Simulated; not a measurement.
**Zr3O: altered inputs and their outcomes**

This session on Zr3O sets out to alter the input in ways that users do by mistake, and trace each outcome to its cause.

The COD entry's cell or inner coordinates are ideal or old and differ from later refinements, so a difference from it is no clean test against experiment.

Program: an electronic-structure code. Level of theory: DFT PBE, scalar-relativistic, plane waves, PAW. These are calculated values, not measurements.

3 further runs of the same task are left out: 1 for a broken database entry, 1 that didn't finish, 1 set aside as unsound or not needed. Runs told in other sessions of the task aren't counted.

### Step 1. The structure to begin with

Symmetry: P6_322, No. 182, hexagonal system. The conventional cell has a = 5.617 Å, b = 5.617 Å, c = 5.185 Å, α = 90.00°, β = 90.00°, γ = 120.00°. Zr (site symmetry 2) has 2 O at 2.28 Å in its first shell of neighbours. O (site symmetry 32) is surrounded by 6 Zr at 2.28 Å.

As a file:

```xyz
8
Lattice="5.6172 0.0000 0.0000 -2.8086 4.8646 0.0000 0.0000 0.0000 5.1850" Properties=species:S:1:pos:R:3 pbc="T T T"
Zr    1.8722    0.0000    0.0000
Zr    0.9361    1.6214    2.5925
Zr   -0.9361    1.6214    0.0000
Zr    3.7450    0.0000    2.5925
Zr    1.8725    3.2433    0.0000
Zr   -1.8725    3.2433    2.5925
O     0.0000    3.2431    1.2962
O     2.8086    1.6215    3.8887
```

Source of the structure: the Crystallography Open Database. It is taken as it stands there.

### Step 2. The base input

Contents of input.yaml:

```yaml
crystal:
  lattice:
    - [5.6172009101, 0.0, 0.0]
    - [-2.8086004551, 4.8646386863, 0.0]
    - [0.0, 0.0, 5.185]
  atoms:
    - { symbol: Zr, position: [0.3333, 0.0, 0.0] }
    - { symbol: Zr, position: [0.3333, 0.3333, 0.5] }
    - { symbol: Zr, position: [0.0, 0.3333, 0.0] }
    - { symbol: Zr, position: [0.6667, 0.0, 0.5] }
    - { symbol: Zr, position: [0.6667, 0.6667, 0.0] }
    - { symbol: Zr, position: [0.0, 0.6667, 0.5] }
    - { symbol: O, position: [0.3333333333, 0.6666666667, 0.25] }
    - { symbol: O, position: [0.6666666667, 0.3333333333, 0.75] }
basis:
  ecutwfc: 420
kpoints:
  mp_grid: { grid: [6, 6, 8] }
hamiltonian:
  xc: pbe
scf:
  occupations: { method: gaussian, width: 0.1 }
output:
  forces: true
  stress: true
  eigenvalues: true
  populations: true
  write_density: true
  write_potential: true
  elf: true
  volumetric_format: npy
```

It was run beforehand and gave: -3280.4986 eV/atom at zero smearing, pressure 1.87 GPa, largest force 0.465 eV/Å, no gap on the mesh, in 7 SCF cycles and 25 s.

The trials below also drop the population analysis, and some take a cap on SCF cycles, a coarser mesh or a wider smearing so that they end quickly.

### Step 3. Trial 1: an altered input

input.yaml, as its differences from that of step 2:

```diff
@@ -22,2 +22,5 @@
   occupations: { method: gaussian, width: 0.1 }
+  max_iter: 2
+  convergence: { accept_max_iter: true }
+  initial_density: { chi_scale: 0, normalization: atom }
 output:
@@ -26,6 +29 @@
   eigenvalues: true
-  populations: true
-  write_density: true
-  write_potential: true
-  elf: true
-  volumetric_format: npy
```

Command:

```
$ dft run input.yaml --threads 2 --pin off --max-ram 5120MiB --backend cpu --events-out ev --progress --plain --runs-dir out
```

Standard output:

```text
Warning: output.stress: scf.convergence.accept_max_iter lets an SCF close with its threshold on dr2 unmet. What such a close leaves in the stress no threshold then bounds, and a free energy that looks settled does not show it. To mend it, remove scf.convergence.accept_max_iter
settings of this run that can trade accuracy for cost: scf.convergence.accept_max_iter: true. Do not mix this run's numbers with those of runs without the same settings; the input reference describes each key
Warning: RAYON_NUM_THREADS=2 ignored (pool sized by the plan → 2); use --threads N
Engine: dft, x86_64-unknown-linux-gnu
Pseudopotentials: kind: paw
Pseudopotential: Zr, paw, valence charge 12, recommended cutoff 420 eV (normal), Zr.paw
Pseudopotential: O, paw, valence charge 6, recommended cutoff 420 eV (normal), O.paw
Functional definition: PBE
  parameter kappa = 0.804
  parameter beta = 0.06672455060314922
  exchange = pbe_x(kappa = kappa, mu = beta*pi^2/3)
  correlation = pbe_c(beta = beta)
Crystal: 8 atoms, lattice volume = 141.684 Å³
Basis set: ecut = 420 eV, 2777 PW (Γ), exchange–correlation on 80×80×72 points (8 copies of the dense FFT grid, shifted against one another)
Bands: 51, of which v1, the nominal top of the filled ones, is band 42 counted from 1 (41 counted from 0)
Symmetry: 12 space group operations
Space group: P6322 (ITA 182), of the structure as read, at distance tolerance 5.2e-5 Å
k-points: 35 of 288 (time reversal used)
Non-local potential: Zr, projectors of the file, l = 0: 3, l = 1: 2, l = 2: 2, l = 3: 2
Non-local potential: O, projectors of the file, l = 0: 2, l = 1: 2, l = 2: 1
PAW form: soft (Blöchl's): semilocal exchange-correlation on the pseudo side does not see the compensation charge
PAW one-centre angular grid: Zr, 590 points (default); XC on 64 Gauss nodes
PAW one-centre angular grid: O, 110 points (default); XC on 64 Gauss nodes
Initial density: superposition of atomic densities (neutral atoms: chi_scale 0, normalization atom)
Initial wavefunctions: pseudopotential atomic-orbital guess
Functional: x = pbe(κ = 0.804, μ = 0.2195149727645171), c = pbe(β = 0.06672455060314922)
SCF iter   1: F=—  HF=-26246.432934 eV  |F-HF|=—  |Δ(HF+E_count)|=         —  Δρ=7.64e-2  dr2=9.40e0  ethr=3.10e-3  ⟨swp⟩=5.3  Hψ=16236  notcnv=0
preconditioner: auto → Kerker (q_TF=auto, 2.501 Å⁻¹)  [metal: Δε(μ)=0.008 eV  Ē_g=5.591 eV  σ=0.100 eV  W_gap=0.04  n_scr=28 (ndim 8)  ℏωp=17.6 eV  f_vac=0.000  D(μ)=5.10/eV (n_scr^D=40)]
SCF iter   2: F=-26243.838522 eV  HF=-26244.236915 eV  |F-HF|=3.98e-1  |Δ(HF+E_count)|=    2.20e0  Δρ=2.75e-2  dr2=7.93e-1  ethr=3.10e-3  ⟨swp⟩=5.7  Hψ=11926  notcnv=0
stopped at the declared iteration budget: scf.max_iter = 2 spent with dr2 = 7.9e-1 eV against the standard gate 1.0e-7 eV (scf.convergence.accept_max_iter; the run is reported unconverged — every observable carries the unconverged density's error)
SCF 1 stopped at its iteration budget after 2 iterations (unconverged): F = -26243.838522 eV  dr2 = 7.93e-1
SCF stopped at the declared iteration budget after 2 iterations (unconverged)
Free energy (F): -26243.838522 eV
Harris-Foulkes:  -26244.236915 eV  (|F-HF|=3.98e-1)
Internal energy: -26243.814293 eV  (E = F + TS)
E sigma→0 (E₀):  -26243.826408 eV
Entropy (-TS):   -0.024229 eV (-3.029 meV/atom)
Fermi energy:    15.075095 eV
--- Per-component energies (eV) ---
  E_band       = -460.654259
  E_kinetic    = 2342.385313
  E_local      = -4244.060636  (includes V_loc(G=0)·N_el)
  E_nonlocal   = 566.041689
  E_hartree    = 1360.541451
  E_xc         = -1119.374724
  E_vxc        = -1336.871878  (∫ρ·V_xc dr)
  E_paw        = -18035.164297  (= ΣΔE_a)
  E_vpaw       = -548.773265  (= ΣTr[D̂ρ^β])
  E_aug_tail   = 0.004991  (compensation charges beyond the density's cutoff)
  E_ewald      = -7114.188081
  E_smearing   = -0.024229  (= −TS)
  E_closure    = -0.000000  (closes the sum)
  Σ components = -26243.838522   (vs F -26243.838522, Δ=0.00e0)
--- Forces (eV/Å), atoms counted from 1 ---
  atom   1  Zr     0.46999592     0.00000000     0.00000000
  atom   2  Zr     0.23499796     0.40702841    -0.00000000
  atom   3  Zr    -0.23499796     0.40702841    -0.00000000
  atom   4  Zr    -0.46999592    -0.00000000    -0.00000000
  atom   5  Zr    -0.23499796    -0.40702841     0.00000000
  atom   6  Zr     0.23499796    -0.40702841     0.00000000
  atom   7  O     -0.00000000    -0.00000000     0.00000000
  atom   8  O     -0.00000000     0.00000000     0.00000000
  max |Σ_I F_I| component: 1.80e-16 eV/Å
--- Stress (GPa, compression-positive) ---
        2.754241      -0.000000       0.000000
       -0.000000       2.754241       0.000000
        0.000000       0.000000       3.222020
  P = ⅓ Tr σ = 2.9102 GPa (29.102 kbar)
--- Band table (eV; the first three rows and the last of 35) ---
  k-point 0: bands = ["-33.4068", "-33.2482", "-33.2285", "-33.2285", "-33.2263", "-33.2263", "-12.5515", "-11.8395", "-11.8183", "-11.6528", "-11.6528", "-11.6409", "-11.6409", "-11.5377", "-11.4363", "-11.4363", "-11.4189", "-11.4189", "-11.4095", "-11.1604", "-11.1604", "-11.0310", "-11.0310", "-11.0218", "-5.5885", "-4.6570", "7.8450", "8.2607", "8.2607", "8.4869", "8.4869", "8.8081", "10.3661", "13.2194", "13.6191", "13.6873", "13.6873", "13.6920", "14.0998", "14.0998", "15.1506", "15.7543", "15.7543", "15.9155", "15.9460", "15.9460", "16.5037", "16.5037", "17.0648", "17.0648", "17.5486"]
  k-point 1: bands = ["-33.4009", "-33.2543", "-33.2291", "-33.2276", "-33.2271", "-33.2257", "-12.5141", "-11.8331", "-11.7964", "-11.7580", "-11.7546", "-11.6219", "-11.6041", "-11.5623", "-11.4583", "-11.4351", "-11.4241", "-11.3335", "-11.3262", "-11.1550", "-11.1540", "-11.0660", "-11.0367", "-11.0342", "-5.5440", "-4.6853", "7.8683", "8.0148", "8.2015", "8.5029", "8.7299", "8.7373", "10.5476", "13.2456", "13.6100", "13.6528", "13.7388", "13.8766", "13.9934", "14.2652", "15.0843", "15.5803", "15.6399", "15.6615", "15.8340", "16.1110", "16.5452", "16.5707", "17.2372", "17.2384", "17.6152"]
  k-point 2: bands = ["-33.3839", "-33.2718", "-33.2294", "-33.2279", "-33.2267", "-33.2252", "-12.4072", "-11.8567", "-11.8559", "-11.8315", "-11.7320", "-11.6839", "-11.6770", "-11.6186", "-11.4650", "-11.3702", "-11.3598", "-11.2387", "-11.2378", "-11.1836", "-11.1378", "-11.1364", "-11.0501", "-11.0453", "-5.4222", "-4.7685", "7.8066", "7.9369", "7.9372", "8.5574", "8.7093", "8.9076", "11.0194", "13.2410", "13.6303", "13.7539", "13.8575", "13.9276", "14.1660", "14.4852", "14.9286", "15.3013", "15.4310", "15.4596", "15.6085", "15.8212", "16.5610", "16.9224", "17.3067", "17.3903", "17.6724"]
  k-point 34: bands = ["-33.2649", "-33.2649", "-33.2599", "-33.2599", "-33.2587", "-33.2587", "-12.2535", "-12.2535", "-11.8077", "-11.8077", "-11.7625", "-11.7625", "-11.4283", "-11.4283", "-11.3510", "-11.3509", "-11.2408", "-11.2408", "-11.2051", "-11.2051", "-11.1971", "-11.1971", "-11.1957", "-11.1957", "-5.0988", "-5.0988", "8.2081", "8.2081", "8.2487", "8.2487", "8.4744", "8.4744", "12.6660", "12.6660", "12.9394", "12.9394", "14.0842", "14.0842", "14.0957", "14.0957", "14.4692", "14.4692", "15.3380", "15.3380", "16.2452", "16.2452", "17.0835", "17.0835", "17.1805", "17.1805", "18.3090"]
settings of this run that can trade accuracy for cost: scf.convergence.accept_max_iter: true. Do not mix this run's numbers with those of runs without the same settings; the input reference describes each key
```

Run time: 19 s. Hardware: 2 threads of Intel Xeon at 2.50GHz (Skylake/Cascade Lake), shared host; peak memory 0.49 GiB.

What went wrong: The run did not converge. The fault is an unconverged density accepted at the iteration limit. The numbers come from a density that isn't self-consistent. Remedy: a higher limit and no acceptance.

### Step 4. Trial 2: the input is changed

input.yaml, as its differences from that of step 2:

```diff
@@ -17,3 +17,3 @@
 kpoints:
-  mp_grid: { grid: [6, 6, 8] }
+  mp_grid: { grid: [1, 1, 1] }
 hamiltonian:
@@ -26,6 +26 @@
   eigenvalues: true
-  populations: true
-  write_density: true
-  write_potential: true
-  elf: true
-  volumetric_format: npy
```

Command:

```
$ dft run input.yaml --threads 2 --pin off --max-ram 5120MiB --backend cpu --events-out ev --progress --plain --runs-dir out
```

Standard output (excerpt; [...] marks lines left out):

```text
Warning: RAYON_NUM_THREADS=2 ignored (pool sized by the plan → 2); use --threads N
[...]
Pseudopotentials: kind: paw
Pseudopotential: Zr, paw, valence charge 12, recommended cutoff 420 eV (normal), Zr.paw
Pseudopotential: O, paw, valence charge 6, recommended cutoff 420 eV (normal), O.paw
Functional definition: PBE
[...]
Crystal: 8 atoms, lattice volume = 141.684 Å³
Basis set: ecut = 420 eV, 2777 PW (Γ), exchange–correlation on 80×80×72 points (8 copies of the dense FFT grid, shifted against one another)
Bands: 51, of which v1, the nominal top of the filled ones, is band 42 counted from 1 (41 counted from 0)
Symmetry: 12 space group operations
Space group: P6322 (ITA 182), of the structure as read, at distance tolerance 5.2e-5 Å
k-points: 1
[...]
SCF iter   1: F=—  HF=-26241.831106 eV  |F-HF|=—  |Δ(HF+E_count)|=         —  Δρ=1.73e-2  dr2=4.44e-1  ethr=1.77e-3  ⟨swp⟩=6.0  Hψ=191  notcnv=0
[...]
SCF iter   8: F=-26241.717073 eV  HF=-26241.717073 eV  |F-HF|=1.56e-10  |Δ(HF+E_count)|=   2.06e-8  Δρ=1.29e-6  dr2=1.75e-9  ethr=1.19e-10  ⟨swp⟩=10.0  Hψ=176  notcnv=0
[...]
SCF converged after 8 iterations
Free energy (F): -26241.717073 eV
[...]
E sigma→0 (E₀):  -26241.645282 eV
Entropy (-TS):   -0.143582 eV (-17.948 meV/atom)
Fermi energy:    15.611803 eV
[...]
--- Forces (eV/Å), atoms counted from 1 ---
  atom   1  Zr     0.37026169     0.00000000    -0.00000000
  atom   2  Zr     0.18513084     0.32065603     0.00000000
  atom   3  Zr    -0.18513084     0.32065603     0.00000000
  atom   4  Zr    -0.37026169    -0.00000000    -0.00000000
  atom   5  Zr    -0.18513084    -0.32065603     0.00000000
  atom   6  Zr     0.18513084    -0.32065603     0.00000000
  atom   7  O     -0.00000000     0.00000000     0.00000000
  atom   8  O     -0.00000000     0.00000000     0.00000000
[...]
--- Stress (GPa, compression-positive) ---
       19.099672      -0.000000       0.000000
       -0.000000      19.099672       0.000000
       -0.000000       0.000000     -11.494747
  P = ⅓ Tr σ = 8.9015 GPa (89.015 kbar)
--- Band table (eV) ---
[...]
```

Wall time 1.7 s (2 threads of Intel Xeon at 2.50GHz (Skylake/Cascade Lake), shared host); peak memory 0.34 GiB.

Cause: The run finishes without an error. The fault is one k-point for a metal. One point can't sample a Fermi surface. It gives an energy at zero smearing 293 meV per atom above the sound run's, a pressure of 8.9 GPa against 1.9 and a largest force of 0.37 eV/Å against 0.47. Remedy: a converged mesh.

### Step 5. Trial 3: the input is changed

input.yaml, as its differences from that of step 2:

```diff
@@ -2,5 +2,5 @@
   lattice:
-    - [5.6172009101, 0.0, 0.0]
-    - [-2.8086004551, 4.8646386863, 0.0]
-    - [0.0, 0.0, 5.185]
+    - [10.6149755377, 1.0e-10, 0.0]
+    - [-5.3074877689, 9.1928384761, 0.0]
+    - [0.0, 0.0, 9.7982338613]
   atoms:
@@ -17,3 +17,3 @@
 kpoints:
-  mp_grid: { grid: [6, 6, 8] }
+  mp_grid: { grid: [3, 3, 2] }
 hamiltonian:
@@ -22,2 +22,3 @@
   occupations: { method: gaussian, width: 0.1 }
+  max_iter: 68
 output:
@@ -26,6 +27 @@
   eigenvalues: true
-  populations: true
-  write_density: true
-  write_potential: true
-  elf: true
-  volumetric_format: npy
```

Command:

```
$ dft run input.yaml --threads 2 --pin off --max-ram 5120MiB --backend cpu --events-out ev --progress --plain --runs-dir out
```

Standard output (excerpt; [...] marks lines left out):

```text
Warning: RAYON_NUM_THREADS=2 ignored (pool sized by the plan → 2); use --threads N
band count auto-derived: 67, from the close of a first SCF at 51 (N_el = 84.0; filled up to band 42; 51 by the electrons, moments and atoms)
[...]
Pseudopotentials: kind: paw
Pseudopotential: Zr, paw, valence charge 12, recommended cutoff 420 eV (normal), Zr.paw
Pseudopotential: O, paw, valence charge 6, recommended cutoff 420 eV (normal), O.paw
Functional definition: PBE
[...]
Crystal: 8 atoms, lattice volume = 956.129 Å³
Basis set: ecut = 420 eV, 18675 PW (Γ), exchange–correlation on 144×144×144 points (8 copies of the dense FFT grid, shifted against one another)
Bands: 51, of which v1, the nominal top of the filled ones, is band 42 counted from 1 (41 counted from 0)
Symmetry: 12 space group operations
Space group: P6322 (ITA 182), of the structure as read, at distance tolerance 9.9e-5 Å
k-points: 6 of 18
[...]
--- Band table (eV; the first three rows and the last of 6) ---
[...]
Of that result alone: the bands leave out some 2.289e-1 electrons a cell, over the threshold 1e-3 (by scf.eigensolver.empty_state_threshold): the first level above them, at -0.7873 eV, would hold 1.610e-1 of 2 at k-index 1, k = (0.0000, 0.0000, -0.5000) — in the run's first SCF, on fewer [...]
SCF iter  15: F=-26188.598947 eV  HF=-26188.598947 eV  |F-HF|=1.03e-8  |Δ(HF+E_count)|=   2.83e-8  Δρ=1.51e-6  dr2=1.55e-8  ethr=1.19e-10  ⟨swp⟩=4.0  Hψ=1112  notcnv=0
[...]
SCF converged after 67 iterations (52 of them on 51 bands)
Free energy (F): -26188.598947 eV
[...]
E sigma→0 (E₀):  -26188.289328 eV
Entropy (-TS):   -0.619238 eV (-77.405 meV/atom)
Fermi energy:    -0.888759 eV
[...]
--- Forces (eV/Å), atoms counted from 1 ---
[...]
--- Stress (GPa, compression-positive) ---
       -2.336739       0.000000       0.000000
       -0.000000      -2.336739      -0.000000
        0.000000      -0.000000      -2.316552
  P = ⅓ Tr σ = -2.3300 GPa (-23.300 kbar)
--- Band table (eV; the first three rows and the last of 6) ---
[...]
```

Wall time 14 min (2 threads of Intel Xeon at 2.50GHz (Skylake/Cascade Lake), shared host); peak memory 1.3 GiB.

Cause: The run finishes without an error. The fault is lattice vectors in bohr read as angstrom. Every length is 1.89 times too long, so the atoms are nearly free. It gives an energy at zero smearing 6.96 eV per atom above the sound run's, a pressure of -2.3 GPa against 1.9 and a largest force of 0.26 eV/Å against 0.47. Remedy: the vectors in angstrom.

### Step 6. Trial 4: the input is changed

input.yaml, as its differences from that of step 2:

```diff
@@ -22,2 +22,3 @@
   occupations: { method: gaussian, width: 0.1 }
+  n_extra_bands: 0
 output:
@@ -26,6 +27 @@
   eigenvalues: true
-  populations: true
-  write_density: true
-  write_potential: true
-  elf: true
-  volumetric_format: npy
```

Command:

```
$ dft run input.yaml --threads 2 --pin off --max-ram 5120MiB --backend cpu --events-out ev --progress --plain --runs-dir out
```

Standard output:

```text
Error: inconsistent input (scf.n_extra_bands, scf.occupations.method): n_bands = 42 leaves no empty band above the 42 bands per channel that the deck's 84 electrons occupy, and the occupations search for the Fermi level (a smearing at a finite width, or tetrahedra): a level found among occupied bands alone can fill a metal as an insulator; raise scf.n_extra_bands until at least 43 bands are solved (omitted, it auto-derives to 51) (see scf.n_extra_bands in the input reference)
```

It took 0.16 s on 2 threads of Intel Xeon at 2.50GHz (Skylake/Cascade Lake), shared host; peak memory 0.085 GiB.

Cause: The input was turned down. The fault is no empty bands beside a smearing. A smearing spreads electrons over states above the Fermi level, and these must be among the bands solved. Remedy: more bands, as the default count gives.

### Step 7. Results

| quantity | value |
| --- | --- |
| trial 1 | an unconverged density accepted at the iteration limit: not converged |
| trial 2 | one k-point for a metal: converged, wrong result |
| trial 3 | lattice vectors in bohr read as angstrom: converged, wrong result |
| trial 4 | no empty bands beside a smearing: refused |

**Reading.** The listed cell is far from this method's equilibrium (1.9 GPa, forces up to 0.47 eV/Å), so its values are not those of the relaxed crystal. Of the 4 altered inputs in this session: 1 refused, 1 not converged or ended by an error and 2 finished with a wrong result. Those that finish are the dangerous kind: their numbers look like results, and only the log's warnings or a comparison with a sound run give them away.
